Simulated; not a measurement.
# SnO: one atom moved over a plane, part 2 of 2

Aim: for SnO, map the energy of atom 3 (O) over a plane.

DFT PBE, scalar-relativistic, plane waves, PAW. Earlier steps stand in the parts before.

## (12) Point p = -0.150, q = 0.300

The input, input.yaml:

```yaml
crystal:
  lattice:
    - [3.802, 0.0, 0.0]
    - [0.0, 3.802, 0.0]
    - [0.0, 0.0, 4.836]
  atoms:
    - { symbol: Sn, position: [0.0, 0.5, 0.2385] }
    - { symbol: Sn, position: [0.5, 0.0, 0.7615] }
    - { symbol: O, position: [-0.0394529195, 0.0, 0.0620347395] }
    - { symbol: O, position: [0.5, 0.5, 0.0] }
basis:
  ecutwfc: 420
kpoints:
  mp_grid: { grid: [12, 12, 10] }
hamiltonian:
  xc: pbe
scf:
  occupations: { method: gaussian, width: 0.15 }
output:
  forces: true
  stress: true
  eigenvalues: true
```

Started as:

```sh
$ dft run input.yaml --threads 1 --pin off --max-ram 2560MiB --backend cpu --events-out ev --progress --plain --runs-dir out
```

What it wrote (excerpt; [...] marks lines left out):

```text
[...]
SCF converged after 8 iterations
Free energy (F): -13183.007003 eV
[...]
E sigma→0 (E₀):  -13183.006162 eV
Entropy (-TS):   -0.001682 eV (-0.421 meV/atom)
Fermi energy:    10.121566 eV
[...]
--- Forces (eV/Å), atoms counted from 1 ---
  atom   1  Sn     0.00159227     0.00000000     1.67499063
  atom   2  Sn     0.07326286     0.00000000     0.20349359
  atom   3  O      0.50065484     0.00000000    -1.85434885
  atom   4  O     -0.57550447     0.00000000    -0.02418446
[...]
--- Stress (GPa, compression-positive) ---
        1.698480       0.000000       0.649722
        0.000000      11.472413       0.000000
        0.649721       0.000000       3.908375
  P = ⅓ Tr σ = 5.6931 GPa (56.931 kbar)
--- Band table (eV; the first three rows and the last of 434) ---
  k-point 0: bands = ["-12.0894", "-11.7505", "-11.6874", "-11.6660", "-11.6463", "-11.6200", "-11.4272", "-11.4022", "-11.3975", "-11.3684", "-10.1370", "-7.5066", "2.4151", "3.2788", "3.5097", "3.9832", "6.4471", "6.4471", "7.0386", "10.0264", "12.1782", "14.1691", "14.6615", "14.6758"]
[...]
```

Run time: 36 s. Hardware: 1 thread of Intel Xeon 6975P-C (Granite Rapids), shared host; peak memory 0.88 GiB.

## (13) Point p = 0.000, q = -0.150

Edit input.yaml of step 12 so:

```diff
@@ -8,3 +8,3 @@
     - { symbol: Sn, position: [0.5, 0.0, 0.7615] }
-    - { symbol: O, position: [-0.0394529195, 0.0, 0.0620347395] }
+    - { symbol: O, position: [0.0, 0.0, -0.0310173697] }
     - { symbol: O, position: [0.5, 0.5, 0.0] }
```

Started as:

```sh
$ dft run input.yaml --threads 1 --pin off --max-ram 2560MiB --backend cpu --events-out ev --progress --plain --runs-dir out
```

What it wrote (excerpt; [...] marks lines left out):

```text
Warning: RAYON_NUM_THREADS=1 ignored (pool sized by the plan → 1); use --threads N
[...]
Pseudopotentials: kind: paw
Pseudopotential: Sn, paw, valence charge 14, recommended cutoff 420 eV (normal), Sn.paw
Pseudopotential: O, paw, valence charge 6, recommended cutoff 420 eV (normal), O.paw
Functional definition: PBE
[...]
Crystal: 4 atoms, lattice volume = 69.905 Å³
Basis set: ecut = 420 eV, 1361 PW (Γ), exchange–correlation on 54×54×72 points (8 copies of the dense FFT grid, shifted against one another)
Bands: 24, of which v1, the nominal top of the filled ones, is band 20 counted from 1 (19 counted from 0)
Symmetry: 4 space group operations
Space group: Pmm2 (ITA 25), of the structure as read, at distance tolerance 4.1e-5 Å
k-points: 294 of 1440 (time reversal used)
[...]
SCF iter   1: F=—  HF=-13183.275059 eV  |F-HF|=—  |Δ(HF+E_count)|=         —  Δρ=1.96e-3  dr2=1.31e-3  ethr=1.77e-3  ⟨swp⟩=5.5  Hψ=31402  notcnv=0
[...]
SCF iter   8: F=-13183.275139 eV  HF=-13183.275139 eV  |F-HF|=1.77e-8  |Δ(HF+E_count)|=   2.80e-9  Δρ=7.49e-6  dr2=4.71e-8  ethr=2.50e-10  ⟨swp⟩=4.0  Hψ=30141  notcnv=0
[...]
SCF converged after 8 iterations
Free energy (F): -13183.275139 eV
[...]
E sigma→0 (E₀):  -13183.274546 eV
Entropy (-TS):   -0.001185 eV (-0.296 meV/atom)
Fermi energy:    10.147817 eV
[...]
--- Forces (eV/Å), atoms counted from 1 ---
  atom   1  Sn     0.00000000     0.00000000    -0.07506540
  atom   2  Sn     0.00000000     0.00000000    -0.98849649
  atom   3  O      0.00000000     0.00000000     1.05552469
  atom   4  O      0.00000000     0.00000000     0.00806569
[...]
--- Stress (GPa, compression-positive) ---
        7.506391       0.000000       0.000000
        0.000000       2.540924       0.000000
        0.000000       0.000000       3.482353
  P = ⅓ Tr σ = 4.5099 GPa (45.099 kbar)
--- Band table (eV; the first three rows and the last of 294) ---
[... band rows left out ...]
[...]
```

Wall time 25 s (1 thread of Intel Xeon 6975P-C (Granite Rapids), shared host); peak memory 0.71 GiB.

## (14) Point p = -0.150, q = -0.150

Edit input.yaml of step 13 so:

```diff
@@ -8,3 +8,3 @@
     - { symbol: Sn, position: [0.5, 0.0, 0.7615] }
-    - { symbol: O, position: [0.0, 0.0, -0.0310173697] }
+    - { symbol: O, position: [-0.0394529195, 0.0, -0.0310173697] }
     - { symbol: O, position: [0.5, 0.5, 0.0] }
```

Started as:

```sh
$ dft run input.yaml --threads 1 --pin off --max-ram 2560MiB --backend cpu --events-out ev --progress --plain --runs-dir out
```

What it wrote (excerpt; [...] marks lines left out):

```text
Warning: RAYON_NUM_THREADS=1 ignored (pool sized by the plan → 1); use --threads N
[...]
Pseudopotentials: kind: paw
Pseudopotential: Sn, paw, valence charge 14, recommended cutoff 420 eV (normal), Sn.paw
Pseudopotential: O, paw, valence charge 6, recommended cutoff 420 eV (normal), O.paw
Functional definition: PBE
[...]
Crystal: 4 atoms, lattice volume = 69.905 Å³
Basis set: ecut = 420 eV, 1361 PW (Γ), exchange–correlation on 54×54×72 points (8 copies of the dense FFT grid, shifted against one another)
Bands: 24, of which v1, the nominal top of the filled ones, is band 20 counted from 1 (19 counted from 0)
Symmetry: 2 space group operations
Space group: Pm (ITA 6), of the structure as read, at distance tolerance 4.1e-5 Å
k-points: 434 of 1440 (time reversal used)
[...]
SCF iter   1: F=—  HF=-13183.133218 eV  |F-HF|=—  |Δ(HF+E_count)|=         —  Δρ=1.98e-3  dr2=1.53e-3  ethr=1.77e-3  ⟨swp⟩=5.6  Hψ=45881  notcnv=0
[...]
SCF iter   8: F=-13183.133596 eV  HF=-13183.133596 eV  |F-HF|=1.24e-8  |Δ(HF+E_count)|=   2.69e-8  Δρ=7.55e-6  dr2=3.95e-8  ethr=2.50e-10  ⟨swp⟩=4.0  Hψ=44353  notcnv=0
[...]
SCF converged after 8 iterations
Free energy (F): -13183.133596 eV
[...]
E sigma→0 (E₀):  -13183.133018 eV
Entropy (-TS):   -0.001156 eV (-0.289 meV/atom)
Fermi energy:    10.138991 eV
[...]
--- Forces (eV/Å), atoms counted from 1 ---
  atom   1  Sn    -0.13869794     0.00000000    -0.09886307
  atom   2  Sn    -1.09629844     0.00000000    -1.29011273
  atom   3  O      1.94440578     0.00000000     1.39096289
  atom   4  O     -0.70941497     0.00000000    -0.00195497
[...]
--- Stress (GPa, compression-positive) ---
        9.530991       0.000000       2.311333
        0.000000       3.061973       0.000000
        2.311334       0.000000       4.126787
  P = ⅓ Tr σ = 5.5733 GPa (55.733 kbar)
--- Band table (eV; the first three rows and the last of 434) ---
[... band rows left out ...]
[...]
```

Run time: 35 s. Hardware: 1 thread of Intel Xeon 6975P-C (Granite Rapids), shared host; peak memory 0.88 GiB.

## (15) Point p = -0.150, q = 0.150

Edit input.yaml of step 14 so:

```diff
@@ -8,3 +8,3 @@
     - { symbol: Sn, position: [0.5, 0.0, 0.7615] }
-    - { symbol: O, position: [-0.0394529195, 0.0, -0.0310173697] }
+    - { symbol: O, position: [-0.0394529195, 0.0, 0.0310173697] }
     - { symbol: O, position: [0.5, 0.5, 0.0] }
```

Started as:

```sh
$ dft run input.yaml --threads 1 --pin off --max-ram 2560MiB --backend cpu --events-out ev --progress --plain --runs-dir out
```

What it wrote (excerpt; [...] marks lines left out):

```text
[...]
SCF converged after 8 iterations
Free energy (F): -13183.212345 eV
[...]
E sigma→0 (E₀):  -13183.211735 eV
Entropy (-TS):   -0.001221 eV (-0.305 meV/atom)
Fermi energy:    10.150970 eV
[...]
--- Forces (eV/Å), atoms counted from 1 ---
  atom   1  Sn    -0.08477545     0.00000000     0.93419907
  atom   2  Sn    -0.15031100     0.00000000    -0.03875615
  atom   3  O      0.86155022     0.00000000    -0.85562302
  atom   4  O     -0.62646719     0.00000000    -0.03983478
[...]
--- Stress (GPa, compression-positive) ---
        3.395119       0.000000       0.988463
        0.000000       7.739070       0.000000
        0.988463       0.000000       3.764386
  P = ⅓ Tr σ = 4.9662 GPa (49.662 kbar)
--- Band table (eV; the first three rows and the last of 434) ---
  k-point 0: bands = ["-12.0332", "-11.6507", "-11.6097", "-11.5850", "-11.5705", "-11.5490", "-11.4358", "-11.4244", "-11.4227", "-11.4175", "-10.2052", "-7.5296", "2.3301", "3.2581", "3.6288", "3.9201", "6.4910", "6.6987", "6.9775", "10.0600", "12.1428", "14.2604", "14.7054", "14.8259"]
[...]
```

It took 34 s on 1 thread of Intel Xeon 6975P-C (Granite Rapids), shared host; peak memory 0.88 GiB.

## (16) The scan collected

Energy above the undisturbed cell in eV/cell; points alike by symmetry are filled in, and a dash was not computed:

```
 p \ q  -0.300  -0.150  0.000  0.150  0.300
-0.300   1.186   0.698  0.421  0.353  0.472
-0.150   0.510   0.221  0.097  0.143  0.348
 0.000   0.312   0.080  0.000  0.080  0.312
 0.150   0.510   0.221  0.097  0.143  0.348
 0.300   1.186   0.698  0.421  0.353  0.472
```

Pressure in GPa:

```csv
p \ q,-0.300,-0.150,0.000,0.150,0.300
-0.300,11.7,9.0,7.2,6.4,6.5
-0.150,6.9,5.6,4.9,5.0,5.7
0.000,5.4,4.5,4.2,4.5,5.4
0.150,6.9,5.6,4.9,5.0,5.7
0.300,11.7,9.0,7.2,6.4,6.5
```

## (17) Results

What follows sums up all 2 parts.

| quantity | value |
| --- | --- |
| highest point | 1.186 eV/cell at (p, q) = (-0.300, -0.300) |
| lowest point away from the origin | 0.080 eV/cell at (0.000, -0.150) |

What this shows: No computed point lies below the origin. Read as harmonic, the points at ±0.150 Å give force constants of 8.63 eV/Å² along p and 7.09 eV/Å² along q: the atom moves more easily along q.
